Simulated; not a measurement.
# Closo-1,5-C2B3 (C2H5B3): structure and electronic state

What does closo-1,5-C2B3 (C2H5B3) look like as a singlet, and where do its frontier electrons sit?

Method: RKS PBE0-D4/def2-TZVP; program: unnamed code, Gaussian basis.

The runs, in order: a search for the lowest solution at PBE0-D4/def2-SVP; a single point at PBE0-D4/def2-TZVP.

2 further runs of the same task are left out: 2 set aside as unsound or not needed.

### 1 The structure

The singlet was relaxed beforehand with r2SCAN-D4/def2-SVP.

10 atoms, charge 0, spin multiplicity 1.

Atoms are counted from 1 here; the program's logs count them from 0.

Bond lengths: B1–B2 1.843 Å, B1–B3 1.843 Å, B1–C4 1.556 Å, B1–C5 1.556 Å, B1–H6 1.197 Å, B2–B3 1.843 Å, B2–C4 1.556 Å, B2–C5 1.556 Å, B2–H7 1.197 Å, B3–C4 1.556 Å, B3–C5 1.556 Å, B3–H10 1.197 Å, C4–H8 1.086 Å, C5–H9 1.086 Å. Angles: B2–B1–B3 60.0°, B2–B1–C4 53.7°, B2–B1–C5 53.7°, B2–B1–H6 150.0°, B3–B1–C4 53.7°, B3–B1–C5 53.7°, B3–B1–H6 150.0°, C4–B1–C5 93.7°, C4–B1–H6 133.2°, C5–B1–H6 133.2°, B1–B2–B3 60.0°, B1–B2–C4 53.7°, B1–B2–C5 53.7°, B1–B2–H7 150.0°, B3–B2–C4 53.7°, B3–B2–C5 53.7°, B3–B2–H7 150.0°, C4–B2–C5 93.7° and more.

Bonds by kind at the end (by distance):

```
bond  count  shortest (Å)  longest (Å)
 B–C      6         1.556        1.556
 B–B      3         1.843        1.843
 B–H      3         1.197        1.197
 C–H      2         1.086        1.086
```

### 2 Searching for the lowest solution, PBE0-D4/def2-SVP

start.molden holds the orbitals of an earlier run on this state, given as this run's starting guess.

in.yaml reads:

```yaml
crystal:
  periodic: [false, false, false]
  atoms:
    - {symbol: B, position_ang: [0.124381, 0.672162, 0.815300]}
    - {symbol: B, position_ang: [0.663645, -0.823383, -0.116631]}
    - {symbol: B, position_ang: [-0.788024, 0.151220, -0.698668]}
    - {symbol: C, position_ang: [0.686373, 0.643154, -0.634937]}
    - {symbol: C, position_ang: [-0.686374, -0.643157, 0.634932]}
    - {symbol: H, position_ang: [0.264338, 1.428581, 1.732844]}
    - {symbol: H, position_ang: [1.410508, -1.749999, -0.247881]}
    - {symbol: H, position_ang: [1.342941, 1.258381, -1.242331]}
    - {symbol: H, position_ang: [-1.342943, -1.258385, 1.242325]}
    - {symbol: H, position_ang: [-1.674835, 0.321427, -1.484952]}
basis:
  gaussian: {orbitals: def2-SVP, initial_orbitals: start.molden}
hamiltonian: {xc: pbe0, dispersion: d4}
output: {orbitals: {seedname: orbitals}}
```

Command:

```bash
> dft run in.yaml --threads 2 --pin off --events-out ev --progress --plain --max-ram 4352MiB
```

Output:

```text
Functional definition: PBE0
  name "PBE0"
  cite "Adamo & Barone, J. Chem. Phys. 110, 6158 (1999) doi:10.1063/1.478522"
  cite "Perdew, Burke & Ernzerhof, Phys. Rev. Lett. 77, 3865 (1996) doi:10.1103/PhysRevLett.77.3865"
  parent pbe
  parameter a = 0.25
  parameter kappa = 0.804
  parameter beta = 0.06672455060314922
  exchange = (1 - a)*pbe_x(kappa = kappa, mu = beta*pi^2/3) + a*exact_x
  correlation = pbe_c(beta = beta)
1068 factors; their error is unknown
mean field evaluation 1: about -4052.0684 eV, gradient 1.2e2 eV
mean field evaluation 2: about -4099.7456 eV, gradient 8.5e1 eV
mean field evaluation 4: about -4175.5338 eV, gradient 8.6e0 eV
mean field evaluation 8: about -4175.9658 eV, gradient 1.5e-4 eV
mean field evaluation 16: about -4175.9823 eV, gradient 2.2e-1 eV
mean field -4175.96583088 eV, -153.4639137134 hartree, gradient 9.2e-6 eV, S^2 0.000000; 1 other end points of the search recorded, 0 dependent functions left out
reference -4175.96585808 eV, -153.4639147130 hartree; 16, 16 occupied and 79, 79 virtual orbitals, 1068 factors
Total energy: -4176.12645932 eV, -153.4698166999 hartree
```

It took 2.1 s on 2 threads of Arm Neoverse V1, shared host.

Report: HOMO -8.73 eV, LUMO -0.39 eV.

### 3 Single point, PBE0-D4/def2-TZVP

Changes to in.yaml since step 2:

```diff
@@ -14,4 +14,5 @@
 basis:
-  gaussian: {orbitals: def2-SVP, initial_orbitals: start.molden}
+  gaussian: {orbitals: def2-TZVP, initial_orbitals: start.molden}
 hamiltonian: {xc: pbe0, dispersion: d4}
+scf: {omitted_lower_state_checks: [starts]}
 output: {orbitals: {seedname: orbitals}}
```

The command is unchanged.

Output:

```text
Functional definition: PBE0
  name "PBE0"
  cite "Adamo & Barone, J. Chem. Phys. 110, 6158 (1999) doi:10.1063/1.478522"
  cite "Perdew, Burke & Ernzerhof, Phys. Rev. Lett. 77, 3865 (1996) doi:10.1103/PhysRevLett.77.3865"
  parent pbe
  parameter a = 0.25
  parameter kappa = 0.804
  parameter beta = 0.06672455060314922
  exchange = (1 - a)*pbe_x(kappa = kappa, mu = beta*pi^2/3) + a*exact_x
  correlation = pbe_c(beta = beta)
these checks for a lower state are left out or cut short: starts
1087 factors; their error is unknown
mean field evaluation 1: about -4178.1486 eV, gradient 8.6e1 eV
mean field evaluation 2: about -4180.1722 eV, gradient 1.7e0 eV
mean field evaluation 4: about -4180.1699 eV, gradient 3.9e-1 eV
mean field evaluation 8: about -4180.1702 eV, gradient 9.6e-6 eV
mean field -4180.17019042 eV, -153.6184210770 hartree, gradient 9.6e-6 eV, S^2 0.000000; 0 other end points of the search recorded, 0 dependent functions left out
reference -4180.17022528 eV, -153.6184223580 hartree; 16, 16 occupied and 169, 169 virtual orbitals, 1087 factors
Total energy: -4180.33082653 eV, -153.6243243449 hartree
Checks for a lower state left out: starts
```

Wall time 2.9 s (2 threads of Arm Neoverse V1, shared host).

HOMO -8.71 eV, LUMO -0.51 eV.

Mulliken charges, from this run's orbitals:

```
atom  value (e)
  B1      -0.05
  B2      -0.05
  B3      -0.05
  C4      -0.19
  C5      -0.19
  H6       0.07
  H7       0.07
  H8       0.16
  H9       0.16
 H10       0.07
```

Largest Mayer bond orders: B1–C4 0.96; B1–C5 0.96; B2–C4 0.96; B2–C5 0.96; B3–C4 0.96; B3–C5 0.96; C4–H8 0.93; C5–H9 0.93; B1–H6 0.92; B2–H7 0.92.

### 4 Outcome

```
                       quantity                          value
                    point group                            D3h
 commonest bond, hydrogen aside  B–C, 6 of mean length 1.556 Å
HOMO, LUMO at PBE0-D4/def2-TZVP                -8.71, -0.51 eV
```

No usable vibrations, so a minimum isn't proven.
